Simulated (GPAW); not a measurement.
# GaGe3 (P6_3/mmc) in GPAW: equation of state

Aim: energy against volume of GaGe3 in PBEsol, for its equilibrium volume and stiffness.

All numbers are computed with GPAW 26.7.0; they aren't measurements. Logs are shortened: lines on timing, memory, paths and dates and some standing lists are left out, and cuts for length are marked. The log counts tension as positive stress, the text compression.

## Step 1: The crystal as given

Symmetry: P6_3/mmc, No. 194, hexagonal system. Conventional cell: a = 5.985 Å, b = 5.985 Å, c = 5.035 Å, α = 90.00°, β = 90.00°, γ = 120.00°. Ge (site symmetry mm2) has 8 Ge at 2.94 to 3.05 Å and 4 Ga at 2.99 to 3.07 Å as nearest neighbours. Ga (site symmetry -6m2) is surrounded by 12 Ge at 2.99 to 3.07 Å.

The cell comes from a database or a generator and needn't be the stable form of this composition.

## Step 2: Equation of state, PBEsol

run.py reads:

```python
from ase import Atoms
from ase.eos import EquationOfState
from ase.io import Trajectory
from ase.units import GPa
from gpaw import GPAW, PW, setup_paths

setup_paths.insert(0, '.')

atoms = Atoms(['Ge', 'Ge', 'Ge', 'Ge', 'Ge', 'Ge', 'Ga', 'Ga'],
              cell=[[5.9850359054, 0.0, 0.0],
                    [-2.9925179527, 5.1831931366, 0.0],
                    [0.0, 0.0, 5.034952]],
              scaled_positions=[[0.163561505, 0.32712301, 0.25],
                                [0.163561505, 0.836438495, 0.25],
                                [0.67287699, 0.836438495, 0.25],
                                [0.836438495, 0.67287699, 0.75],
                                [0.836438495, 0.163561505, 0.75],
                                [0.32712301, 0.163561505, 0.75],
                                [0.3333333333, 0.6666666667, 0.75],
                                [0.6666666667, 0.3333333333, 0.25]],
              pbc=True)

traj = Trajectory('eos.traj', 'w')
volumes, energies = [], []
for x in [0.94, 0.96, 0.98, 1.0, 1.02, 1.04, 1.06]:
    a = atoms.copy()
    a.set_cell(atoms.cell * x**(1 / 3), scale_atoms=True)
    calc = GPAW(mode=PW(600),
                xc='PBEsol',
                kpts={'size': (5, 5, 5), 'gamma': True},
                occupations={'name': 'fermi-dirac', 'width': 0.05},
                nbands=31,
                convergence={'density': 1e-05, 'energy': 1e-05},
                maxiter=150,
                txt=f'eos-{x:.2f}.txt')
    a.calc = calc
    energies.append(a.get_potential_energy(force_consistent=True))
    volumes.append(a.get_volume())
    p = -a.get_stress()[:3].mean() / GPa
    calc.write(f'eos-{x:.2f}.gpw')
    traj.write(a)
    print(f'{x:.2f} {volumes[-1]:10.4f} A^3 {energies[-1]:14.6f} eV {p:9.3f} GPa', flush=True)

v0, e0, B = EquationOfState(volumes, energies, eos='birchmurnaghan').fit()
print(f'V0 = {v0:.4f} A^3, E0 = {e0:.6f} eV, B0 = {B / GPa:.2f} GPa')
```

Potentials or basis: PAW data sets generated in the run's folder for this functional, pw.

Started as:

```console
gpaw-setup -f PBEsol Ga Ge
OMP_NUM_THREADS=1 python run.py
```

The program printed:

```text
__  _  _
 | _ |_)|_||  |
 |__||  | ||/\| - 26.7.0

Input parameters:
  mode=PW(ecut=600.0),
  convergence={'density': 1e-05, 'energy': 1e-05},
  kpts=MonkhorstPack(size=(5, 5, 5), gamma=True),
  maxiter=150,
  nbands=31,
  occupations=Occupations(name='fermi-dirac', width=0.05),
  xc=XC(name='PBEsol')

Diagonalizing LCAO Hamiltonian
Converting LCAO to pw mode

             Ga     Ge

              Ge      Ge
         Ge      Ge

           Ge     Ga

Atoms  # Å, Bohr magnetons
|   | symbol |         x |        y |        z |    initial magnetic moments |
|---|--------|-----------|----------|----------|-----------------------------|
| 0 |     Ge |  0.000000 | 1.660929 | 1.233042 | ( 0.0000,  0.0000,  0.0000) |
| 1 |     Ge | -1.493022 | 4.246919 | 1.233042 | ( 0.0000,  0.0000,  0.0000) |
| 2 |     Ge |  1.493022 | 4.246919 | 1.233042 | ( 0.0000,  0.0000,  0.0000) |
| 3 |     Ge |  2.931429 | 3.416455 | 3.699127 | ( 0.0000,  0.0000,  0.0000) |
| 4 |     Ge |  4.424451 | 0.830465 | 3.699127 | ( 0.0000,  0.0000,  0.0000) |
| 5 |     Ge |  1.438407 | 0.830465 | 3.699127 | ( 0.0000,  0.0000,  0.0000) |
| 6 |     Ga | -0.000000 | 3.384923 | 3.699127 | ( 0.0000,  0.0000,  0.0000) |
| 7 |     Ga |  2.931429 | 1.692461 | 1.233042 | ( 0.0000,  0.0000,  0.0000) |

Unit cell  # Å
| periodic |         x |        y |        z |  lengths |     angles |
|----------|-----------|----------|----------|----------|------------|
|      yes |  5.862858 | 0.000000 | 0.000000 | 5.862858 |  90.000000 |
|      yes | -2.931429 | 5.077384 | 0.000000 | 5.862858 |  90.000000 |
|      yes |  0.000000 | 0.000000 | 4.932169 | 4.932169 | 120.000000 |

Number of symmetries: 12
Symmetry operations  # r_c * U_cc + t_c -> r_c
|    | kind |            matrix            |
|----|------|------------------------------|
|  0 |  σ   |  1, 1, 0,  0,-1, 0,  0, 0, 1 |
|  1 |  S6  |  1, 1, 0, -1, 0, 0,  0, 0,-1 |
|  2 |  E   |  1, 0, 0,  0, 1, 0,  0, 0, 1 |
|  3 |  C2  |  1, 0, 0, -1,-1, 0,  0, 0,-1 |
|  4 |  C2  |  0, 1, 0,  1, 0, 0,  0, 0,-1 |
|  5 |  C3  |  0, 1, 0, -1,-1, 0,  0, 0, 1 |
|  6 |  S6  |  0,-1, 0,  1, 1, 0,  0, 0,-1 |
|  7 |  σ   |  0,-1, 0, -1, 0, 0,  0, 0, 1 |
|  8 |  σ   | -1, 0, 0,  1, 1, 0,  0, 0, 1 |
|  9 |  i   | -1, 0, 0,  0,-1, 0,  0, 0,-1 |
| 10 |  C3  | -1,-1, 0,  1, 0, 0,  0, 0, 1 |
| 11 |  C2  | -1,-1, 0,  0, 1, 0,  0, 0,-1 |

BZ-sampling:
  Number of BZ points: 125
  Number of IBZ points: 19

  Monkhorst-Pack size: [5, 5, 5]
  Monkhorst-Pack shift: [0, 0, 0]

K-points  # in reciprocal-cell coordinates
|     |                                coordinates |     weight |
|-----|--------------------------------------------|------------|
|   0 | (  0.00000000,   0.00000000,   0.00000000) | 0.00800000 |
|   1 | (  0.00000000,   0.00000000,   0.20000000) | 0.01600000 |
|   2 | (  0.00000000,   0.00000000,   0.40000000) | 0.01600000 |
|   3 | (  0.20000000,   0.00000000,  -0.40000000) | 0.04800000 |
|   4 | (  0.20000000,   0.00000000,  -0.20000000) | 0.04800000 |
|   5 | (  0.20000000,   0.00000000,   0.00000000) | 0.04800000 |
|   6 | (  0.20000000,   0.00000000,   0.20000000) | 0.04800000 |
|   7 | (  0.20000000,   0.00000000,   0.40000000) | 0.04800000 |
|   8 | (  0.40000000,  -0.20000000,   0.00000000) | 0.04800000 |
|   9 | (  0.40000000,  -0.20000000,   0.20000000) | 0.09600000 |
| ... |                                            |            |
|  18 | (  0.40000000,   0.40000000,   0.40000000) | 0.09600000 |

Plane wave coefficients: 4933
Cutoff: 600.0 eV

Spin-components: 1 (collinear spins)
Bands:           31
Projectors:      40
Spin-degeneracy: 2
Datatype:        complex128

Parallelization:
  kpt:    1
  domain: 1
  band:   1

Density:
  Valence electrons: 30.0
  Components: 1
  Grid points: [35 35 28]
  Charge: 0.0  # |e|

Potential:
  Grid points: [35 35 28]

species:
  Ge:
    name:    Germanium
    Z:       32.0
    valence: 4
    core:    28
    charge:  0.0  # [|e|]
    compensation charges:
      type: gauss
      rc: 0.32  # [Å]
      lmax: 2
    cutoffs:
      filter: 1.77  # [Å]
      core: 3.42  # [Å]
    projectors
    | kind |    occ | energy [eV] | rcut [Å] |
    |------|--------|-------------|----------|
    |   4s |  2.000 |     -11.738 |    1.005 |
    |   4p |  2.000 |      -3.898 |    1.005 |
    |    s |        |      15.473 |    1.005 |
    |    p |        |      23.314 |    1.005 |
    |    d |        |       0.000 |    1.005 |

    Using partial waves for Ge as LCAO basis

  Ga:
    name:    Gallium
    Z:       31.0
    valence: 3
    core:    28
    charge:  0.0  # [|e|]
    compensation charges:
      type: gauss
      rc: 0.37  # [Å]
      lmax: 2
    cutoffs:
      filter: 2.06  # [Å]
      core: 4.17  # [Å]
    projectors
    | kind |    occ | energy [eV] | rcut [Å] |
    |------|--------|-------------|----------|
    |   4s |  2.000 |      -8.959 |    1.164 |
    |   4p |  1.000 |      -2.572 |    1.164 |
    |    s |        |      18.252 |    1.164 |
    |    p |        |      24.640 |    1.164 |
    |    d |        |       0.000 |    1.164 |

    Using partial waves for Ga as LCAO basis

Reference energy: -448023.430416  # eV

eigensolver:
  PPCG
  Converge bands: occupied
  niter=2

density mixing:
  MSR1-Mixer
  Pratt-step length: 0.05
  Maximum mixing coefficient: 0.75
  Old densities: 10
  SVD Regularization: 0.005
  Good broyden scale: 1.0
  Trust region scale: 1.0
  Backstep threshold: 4.0
  History deletion threshold: 6.0
  Fourier metric: weight=20.0, sigma=0.015

occupation numbers:
  Fermi-Dirac:
    width: 0.0500  # eV

poisson solver:
  ecut: 4800.0  # eV

xc functional:
  name: PBEsol with 2 nearest neighbor stencil

convergence criteria:
[... 6 lines left out ...]
|iter     | |      energy | eigst |  dens |
|---------|-|-------------|-------|-------|
|iter:   1| |  -34.700991 | -0.61 |       |
|iter:   2| |  -34.690919 | -2.85 | -1.22 |
|iter:   3| |  -34.585028 | -3.37 | -1.25 |
|iter:   4| |  -34.577500 | -4.17 | -1.84 |
|iter:   5| |  -34.577447 | -5.36 | -2.91 |
|iter:   6| |  -34.577421c| -6.44 | -3.36 |
|iter:   7| |  -34.577428c| -7.38 | -3.84 |
|iter:   8| |  -34.577428c| -8.12c| -4.50 |
|iter:   9| |  -34.577428c| -8.94c| -5.16c|

Converged in 9 steps
Energy contributions relative to reference atoms: (reference = -448023.430416)

Energy contributions:
  Kinetic:          63.751397
  Coulomb:         -55.062979
  Zero:             -0.030455
  External:          0.000000
  Xc:              -43.218765
  Entropy:          -0.033249
  Spinorbit:         0.000000
  ----------------------------
  Free energy:     -34.594052
  Extrapolated:    -34.577428

dipole moment: (0.000504, 0.000874, 0.000849)  # |e|*Ang

Fermi level: 7.658
Eigenvalues  # (at kpt = [0.000, 0.000, 0.000])
| band index |      eig [eV] | occ [0-2] |
|------------|---------------|-----------|
|          0 |        -5.309 |     2.000 |
|        ... |               |           |
|          9 |         5.129 |     2.000 |
|         10 |         5.129 |     2.000 |
|         11 |         6.206 |     2.000 |
|         12 |         6.396 |     2.000 |
|         13 |         6.396 |     2.000 |
|         14 |         6.770 |     2.000 |
[... 8 lines left out ...]
|         23 |        11.546 |     0.000 |
|         24 |        14.913 |     0.000 |
|        ... |               |           |
|         30 |        16.748 |     0.000 |

No gap
No difference between direct/indirect transitions

Stress tensor  # eV/Ang^3
|        x |         y |        z |
|----------|-----------|----------|
| 0.003140 | -0.000000 | 0.000000 |
| 0.000000 |  0.003140 | 0.000000 |
| 0.000000 |  0.000000 | 0.005037 |

# Writing to eos-0.94.gpw (mode='')
```

Run time: 13 min. Hardware: 1 thread of Intel Xeon at 2.50GHz (Skylake/Cascade Lake), shared host; peak memory 0.53 GiB.

What came out:

```yaml
Equilibrium_volume: "18.21 Å³/atom (rough: see the caveat)"
Bulk_modulus_at_fixed_shape_and_positions: 75 GPa (rough)
```

Energy against volume, from the lowest point:
```csv
volume (Å³/atom),energy (meV/atom)
18.353,0.00
18.743,3.18
19.134,9.66
19.524,19.06
19.915,31.04
20.305,45.30
20.695,61.57
```

Caveat: the minimum lies near or beyond the end of the volumes run; the cell was scaled at fixed shape and fractional positions, which overstates the stiffness of a crystal with free parameters, most of all of layers and chains.
